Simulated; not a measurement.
# ZrHg: a nudged elastic band by PAW and LAPW

Aim: the energy along a path in ZrHg (atoms 1 slide by one cell vector a), by PAW and LAPW. All periodic images move together. Both runs start alike, so that frozen cores can be judged against all electrons.

Method: DFT r²SCAN, scalar-relativistic.

### 1 The system as given

The cell holds 2 atoms (HgZr): a = 3.147 Å, b = 3.147 Å, c = 4.170 Å, α = 90.00°, β = 90.00°, γ = 90.00°.

As a file:

```xyz
2
Lattice="3.1470 0.0000 0.0000 0.0000 3.1470 0.0000 0.0000 0.0000 4.1700" Properties=species:S:1:pos:R:3 pbc="T T T"
Zr    1.5735    1.5735    2.0850
Hg    0.0000    0.0000    0.0000
```

The cell comes from a crystallographic database entry that wasn't checked; take it as a given geometry, which may be far from equilibrium.

### 2 PAW with frozen cores

input.yaml

```yaml
crystal:
  lattice:
    - [3.147, 0.0, 0.0]
    - [0.0, 3.147, 0.0]
    - [0.0, 0.0, 4.17]
  atoms:
    - { symbol: Zr, position: [0.5, 0.5, 0.5] }
    - { symbol: Hg, position: [0.0, 0.0, 0.0] }
kpoints:
  mp_grid: { grid: [7, 7, 6] }
scf:
  occupations: { method: fermi_dirac, width: 0.05 }
hamiltonian:
  xc: r2scan
  pseudopotentials: { kind: paw }
output:
  forces: true
neb:
  images: 3
  f_tol: 0.05
  max_iterations: 40
  relax_end_points: true
  final_atoms:
    - { symbol: Zr, position: [1.5, 0.5, 0.5] }
    - { symbol: Hg, position: [0.0, 0.0, 0.0] }
```

Run with:

```sh
> dft run input.yaml --threads 4 --pin off --max-ram 4096MiB --backend cpu --events-out ev --progress --plain --runs-dir out
```

Output, shortened:

```text
Warning: neb: disabling space-group detection — the band's intermediate images generally break the endpoint symmetry, so no spatial operation reduces the k-mesh or symmetrises the density, except that a semilocal band can use its path's symmetry ahead of convergence; time reversal is [...]
Warning: between the path's two end points as given, atom 0 moves 3.147 Å, but a periodic copy of its final position lies 0.000 Å from its initial position (atoms with a nearer copy: 1). The path is placed between the positions as given. If the final geometry was wrapped back into the [...]
Pseudopotentials: kind: paw
Pseudopotential: Zr, paw, valence charge 12, recommended cutoff 500 eV (meta_gga)
Pseudopotential: Hg, paw, valence charge 20, recommended cutoff 500 eV (meta_gga)
Functional definition: r2SCAN
[...]
parallel-image band execution: 3 concurrent image workers
NEB image 0
Crystal: 2 atoms, lattice volume = 41.298 Å³
Basis set: ecut = 500 eV, 1051 PW (Γ), exchange–correlation on 96×96×128 points (64 copies of the dense FFT grid, shifted against one another)
Bands: 20, of which v1, the nominal top of the filled ones, is band 16 counted from 1 (15 counted from 0)
Symmetry: 1 space group operations
k-points: 148 of 294 (time reversal used)
[...]
SCF iter   1: F=-18023.285540 eV  HF=-18023.294839 eV  |F-HF|=9.30e-3  |Δ(HF+E_count)|=         —  Δρ=9.12e-3  dr2=5.57e-2  dr2_τ=1.52e-2  ethr=1.77e-3  ⟨swp⟩=4.9  Hψ=12171  notcnv=0
[...]
NSCF: frozen V_eff on 148 k-points
NEB image 4
[...]
SCF iter   3: F=-18023.317239 eV  HF=-18023.317113 eV  |F-HF|=1.25e-4  |Δ(HF+E_count)|=   2.55e-3  Δρ=1.23e-3  dr2=8.33e-4  dr2_τ=8.18e-5  ethr=5.53e-5  ⟨swp⟩=2.4  Hψ=5375  notcnv=0
[...]
NSCF: frozen V_eff on 148 k-points
NEB end point (image 0): max|allowed force component| = 2.005e-8 eV/Å (the criterion of neb.relax_end_points is 1.000e-2)
NEB end point (image 4): max|allowed force component| = 7.181e-8 eV/Å (the criterion of neb.relax_end_points is 1.000e-2)
NEB image 0, for its relaxation
[...]
NEB image 0, for its relaxation
[...]
NEB image 0, for its relaxation
[...]
NEB image 0, for its relaxation
[...]
NEB image 0, for its relaxation
[...]
NEB image 0, for its relaxation
[...]
NEB image 0, for its relaxation
[...]
NEB image 0, for its relaxation
[...]
NEB image 0
[...]
NSCF: frozen V_eff on 148 k-points
NEB end point (image 0): relaxed in 68 SCF iterations, 0.000000 eV lower, largest move of an atom 0.000 Å; tested for a saddle point, 0 escaped on the way
NEB image 4, for its relaxation
[...]
NEB image 4, for its relaxation
[...]
NEB image 4, for its relaxation
[...]
NEB image 4, for its relaxation
[...]
NEB image 4, for its relaxation
[...]
NEB image 4, for its relaxation
[...]
NEB image 4, for its relaxation
[...]
NEB image 4, for its relaxation
[...]
NEB image 4
[...]
NSCF: frozen V_eff on 148 k-points
```

### 3 More of the same log: atoms 1 slide by one cell vector a

The log, continued, shortened:

```text
NEB end point (image 4): relaxed in 68 SCF iterations, 0.000000 eV lower, largest move of an atom 0.000 Å; tested for a saddle point, 0 escaped on the way
NEB image 1
Symmetry: 4 space group operations
k-points: 64 of 294 (time reversal used)
[...]
NEB image 2
[...]
NEB image 3
[...]
NEB iter   1: max|band force component| = 1.332e-7 eV/Å  barrier→ = 2.5279 eV  barrier← = 2.5279 eV  CI = image 2  Δτ_max = 0.0000 Å  (39 SCF iters)
[...]
NEB iter   2: max|band force component| = 7.541e-8 eV/Å  barrier→ = 2.5279 eV  barrier← = 2.5279 eV  CI = image 2  Δτ_max = 0.0000 Å  (145 SCF iters)
NEB image 2
[...]
  forward barrier  = 2.527855 eV
  backward barrier = 2.527855 eV
  lagrangian_above_aufbau_ev (what the smearing adds, to first order; not taken off the barriers): saddle image -0.007889 eV, end points -0.008674 and -0.008674 eV
  climbing image's point = a first-order saddle point (lowest curvatures found: -14.20 and 21.34 eV/Å²)
  energies are F+E_penalty+E_count in eV, relative to image 0
  image     s (Å)  Δ vs image 0  max|band force component| (eV/Å)
      0    0.0000      0.000000                                 —
      1    0.5563      1.036979                         3.212e-10
  *   2    1.1126      2.527855                          7.541e-8
      3    1.6689      1.036979                          3.434e-9
      4    2.2253      0.000000                                 —
  saddle-point geometry (image 2):
  cell:  # Å, volume = 41.2980 Å³
    - [3.147, 0.0, 0.0]
    - [0.0, 3.147, 0.0]
    - [0.0, 0.0, 4.17]
  atoms:
    - { symbol: Zr, position: [1.0, 0.5, 0.5000000000000001] }
    - { symbol: Hg, position: [0.0, 0.0, 0.0] }
```

Run time: 4.4 min. Hardware: 4 threads of Arm Neoverse V2, shared host; peak memory 1.1 GiB.

### 4 The band, image by image

The 3 inner images lie between the fixed ends 0 and 4. Energy is taken from image 0, and the path length is the program's own coordinate along the band.

| image | path (Å) | energy (eV) | Zr1 x y z (Å) | Hg2 x y z (Å) | band force (eV/Å) |
| --- | --- | --- | --- | --- | --- |
| 0 | 0.000 | 0.0000 | 1.57 1.57 2.08 | 0.00 0.00 0.00 | - |
| 1 | 0.556 | 1.0370 | 2.36 1.57 2.08 | 0.00 0.00 0.00 | 0.000 |
| 2* | 1.113 | 2.5279 | 3.15 1.57 2.08 | 0.00 0.00 0.00 | 0.000 |
| 3 | 1.669 | 1.0370 | 3.93 1.57 2.08 | 0.00 0.00 0.00 | 0.000 |
| 4 | 2.225 | 0.0000 | 4.72 1.57 2.08 | 0.00 0.00 0.00 | - |

The star marks the climbing image.

image, energy (eV) and a bar:
```
        0      0.000 
        1      1.037 ############
        2      2.528 ##############################
        3      1.037 ############
        4      0.000
```

Positions of all images (Å):

```xyz
2
Lattice="3.147 0.000 0.000 0.000 3.147 0.000 0.000 0.000 4.170" Properties=species:S:1:pos:R:3 pbc="T T T" image=0 dE=0.0000
Zr    1.573    1.573    2.085
Hg    0.000    0.000    0.000
2
Lattice="3.147 0.000 0.000 0.000 3.147 0.000 0.000 0.000 4.170" Properties=species:S:1:pos:R:3 pbc="T T T" image=1 dE=1.0370
Zr    2.360    1.573    2.085
Hg    0.000    0.000    0.000
2
Lattice="3.147 0.000 0.000 0.000 3.147 0.000 0.000 0.000 4.170" Properties=species:S:1:pos:R:3 pbc="T T T" image=2 dE=2.5279
Zr    3.147    1.573    2.085
Hg    0.000    0.000    0.000
2
Lattice="3.147 0.000 0.000 0.000 3.147 0.000 0.000 0.000 4.170" Properties=species:S:1:pos:R:3 pbc="T T T" image=3 dE=1.0370
Zr    3.934    1.573    2.085
Hg    0.000    0.000    0.000
2
Lattice="3.147 0.000 0.000 0.000 3.147 0.000 0.000 0.000 4.170" Properties=species:S:1:pos:R:3 pbc="T T T" image=4 dE=0.0000
Zr    4.721    1.573    2.085
Hg    0.000    0.000    0.000
```

### 5 LAPW, all electrons

input.yaml: that of step 2 with these lines changed.

```diff
@@ -14,3 +14,3 @@
   xc: r2scan
-  pseudopotentials: { kind: paw }
+  pseudopotentials: { kind: all_electron, lapw: { basis_error: 0.001 } }
 output:
```

Run with:

```sh
> dft run input.yaml --threads 4 --pin off --max-ram 4096MiB --backend cpu --events-out ev --progress --plain --runs-dir out
```

Output, shortened:

```text
Warning: neb: disabling space-group detection — the band's intermediate images generally break the endpoint symmetry, so no spatial operation reduces the k-mesh or symmetrises the density, except that a semilocal band can use its path's symmetry ahead of convergence; time reversal is [...]
Warning: between the path's two end points as given, atom 0 moves 3.147 Å, but a periodic copy of its final position lies 0.000 Å from its initial position (atoms with a nearer copy: 1). The path is placed between the positions as given. If the final geometry was wrapped back into the [...]
LAPW: plane waves up to 7.562 Å⁻¹, error target 1.0e-3 eV per atom; small_component_spin mean_spin; Zr in spheres of 1.432 Å, 28 of its electrons in bands, Dirac shells []; Hg in spheres of 1.526 Å, 34 of its electrons in bands, Dirac shells []
[...]
Pseudopotentials: kind: all_electron
Pseudopotential: Zr, LAPW, valence charge 28, Koelling and Harmon's equation, gaussian nucleus
Pseudopotential: Hg, LAPW, valence charge 34, Koelling and Harmon's equation, gaussian nucleus
[... 1 set-up line as earlier in the session ...]
[...]
parallel-image band execution: 3 concurrent image workers
[...]
[... 1 set-up line as earlier in the session ...]
[...]
the basis was enlarged: its passes take 1.1 MiB over the memory plan, 1 of 1 planned eigensolver slots
[...]
NEB image 2
[...]
the basis was enlarged: its passes take 1.4 MiB over the memory plan, 1 of 1 planned eigensolver slots
[...]
NEB image 3
[...]
the basis was enlarged: its passes take 1.1 MiB over the memory plan, 2 of 2 planned eigensolver slots
[...]
NEB iter   1: max|band force component| = 2.931e-14 eV/Å  barrier→ = 2.5267 eV  barrier← = 2.5267 eV  CI = image 2  Δτ_max = 0.0000 Å  (57 SCF iters)
NEB image 1
[...]
NEB image 2
[...]
NEB image 3
[...]
NEB image 1
NSCF: frozen V_eff on 148 k-points
NEB image 3
NSCF: frozen V_eff on 148 k-points
NEB image 2
NSCF: frozen V_eff on 148 k-points
[...]
NEB image 2, as the band closes
[...]
NEB point 1 about image 2
[...]
NEB point 2 about image 2
[...]
NEB point 3 about image 2
[...]
[...]
```

### 6 The log goes on: atoms 1 slide by one cell vector a, LAPW in place of PAW files

The log, continued, shortened:

```text
[...]
NEB point 4 about image 2
the walk goes on from step 1 on a new basis, cutoff 317.5 eV. Why: the LAPW basis doesn't serve this geometry: the muffin-tin spheres of Zr and Hg overlap: the atoms stand 2.532 Å apart, and the radii add up to 2.534 Å
parallel-image band execution: 3 concurrent image workers
NEB end point (image 0): relaxed in 73 SCF iterations, 0.000000 eV lower, largest move of an atom 0.000 Å; tested for a saddle point, 0 escaped on the way
NEB end point (image 4): relaxed in 73 SCF iterations, 0.000000 eV lower, largest move of an atom 0.000 Å; tested for a saddle point, 0 escaped on the way
NEB image 0
Basis set: ecut = 317.5094373547653 eV, 537 PW (Γ), exchange–correlation at level 3
[...]
the basis was enlarged: its passes take 13.4 MiB over the memory plan, 4 of 4 planned eigensolver slots
[...]
  forward barrier  = 2.526600 eV
  backward barrier = 2.526600 eV
  lagrangian_above_aufbau_ev (what the smearing adds, to first order; not taken off the barriers): saddle image -0.007901 eV, end points -0.008678 and -0.008678 eV
  climbing image's point = a first-order saddle point (lowest curvatures found: -14.20 and 21.28 eV/Å²)
  energies are F+E_penalty+E_count in eV, relative to image 0
  image     s (Å)  Δ vs image 0  max|band force component| (eV/Å)
      0    0.0000      0.000000                                 —
      1    0.5563      1.036757                          3.165e-7
  *   2    1.1126      2.526600                         3.416e-13
      3    1.6689      1.036757                          2.830e-7
      4    2.2253      0.000000                                 —
  saddle-point geometry (image 2):
  cell:  # Å, volume = 41.2980 Å³
    - [3.147, 0.0, 0.0]
    - [0.0, 3.147, 0.0]
    - [0.0, 0.0, 4.17]
  atoms:
    - { symbol: Zr, position: [1.0, 0.5, 0.5000000000000001] }
    - { symbol: Hg, position: [0.0, 0.0, 0.0] }
```

Run time: 30 min. Hardware: 4 threads of Arm Neoverse V2, shared host; peak memory 2.4 GiB.

### 7 What the band shows

The 3 inner images lie between the fixed ends 0 and 4. Energy is taken from image 0, and the path length is the program's own coordinate along the band.

| image | path (Å) | energy (eV) | Zr1 x y z (Å) | Hg2 x y z (Å) | band force (eV/Å) |
| --- | --- | --- | --- | --- | --- |
| 0 | 0.000 | 0.0000 | 1.57 1.57 2.08 | 0.00 0.00 0.00 | - |
| 1 | 0.556 | 1.0368 | 2.36 1.57 2.08 | 0.00 0.00 0.00 | 0.000 |
| 2* | 1.113 | 2.5266 | 3.15 1.57 2.08 | 0.00 0.00 0.00 | 0.000 |
| 3 | 1.669 | 1.0368 | 3.93 1.57 2.08 | 0.00 0.00 0.00 | 0.000 |
| 4 | 2.225 | 0.0000 | 4.72 1.57 2.08 | 0.00 0.00 0.00 | - |

The star marks the climbing image.

image, energy (eV) and a bar:
```
        0      0.000 
        1      1.037 ############
        2      2.527 ##############################
        3      1.037 ############
        4      0.000
```

### 8 Summary of results

```
                          quantity                  value
             PAW: barrier forwards               2.528 eV
            PAW: barrier backwards               2.528 eV
 PAW: second end relative to first               0.000 eV
                PAW: highest image  2 of 0 to 4, climbing
              PAW: band iterations                      2
            LAPW: barrier forwards               2.527 eV
           LAPW: barrier backwards               2.527 eV
LAPW: second end relative to first               0.000 eV
               LAPW: highest image  2 of 0 to 4, climbing
             LAPW: band iterations                      2
```

What this shows: PAW: The top lies 2.53 eV above the first end, or 98 kT at room temperature. The two ends lie within 1 meV of each other. The program found one negative curvature at the climbing image, so it is a first-order saddle. LAPW: The highest points differ by 1 meV between the methods. Since every periodic image moves, this is not the barrier of a lone defect. The price, with the outputs that each input asks for: 30 min for LAPW against 4.4 min for PAW, about 7 to one.
